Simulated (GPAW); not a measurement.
NiAu3:

```
CELL_PARAMETERS angstrom
4.02817 0.00000 0.00000
0.00000 4.02817 0.00000
0.00000 0.00000 4.02817
ATOMIC_POSITIONS crystal
Au 0.50000 0.50000 0.00000
Au 0.00000 0.50000 0.50000
Au 0.50000 0.00000 0.50000
Ni 0.00000 0.00000 0.00000
```

The cell comes from a database or a generator and needn't be the stable form of this composition.

```yaml
Program: GPAW 26.7.0
Task: relaxation of cell and atoms
Functional: PBEsol
Potentials_or_basis: PAW data sets generated in the run's folder for this functional
Cutoff: 600 eV
Basis: pw
k_mesh: 5 × 5 × 5
Occupations: fermi-dirac, width 0.05 eV
Spin: collinear spin, ferromagnetic start
Starting_moments: "[0.0, 0.0, 0.0, 1.0] μB"
```

At the start: pressure -7.1 GPa; volume 16.34 Å³/atom.

Question: Where does the relaxation end?

Answer: Over 4 steps the energy falls by 16.5 meV/atom and the volume is 15.64 Å³/atom (-4.3 %); space group Pm-3m (No. 221, to 0.05 Å); moment 0.00 μB per cell.

The path:
```
step  energy change (eV)  largest force (eV/Å)  pressure (GPa)  volume (Å³)
   1              0.0000                0.0000           -7.14        65.36
   2             -0.0209                0.0000           -6.01        64.85
   3             -0.0656                0.0000            0.60        62.35
   4             -0.0660                0.0000           -0.04        62.57
```

Final structure:
```
Au Ni
1.0
     3.96990    0.00000    0.00000
     0.00000    3.96990    0.00000
     0.00000    0.00000    3.96990
Au Ni
3 1
Direct
  0.50000 0.50000 0.00000
  0.00000 0.50000 0.50000
  0.50000 0.00000 0.50000
  0.00000 0.00000 0.00000
```

Caveat: with this Au data set, volumes or pressures lay over 1.5 % or 2 GPa off other programs in two to four cells of ten; each step starts from the last one's moments, so a moment once lost doesn't come back; the stock nickel data set gives pressures a few GPa off other programs; the real-space grid changes only in steps as the cell moves.

Time and hardware: the PBEsol cell relaxation behind this (4 atoms in its input) took 2.9 min on one thread of Arm Neoverse V2. The host was shared with other jobs.
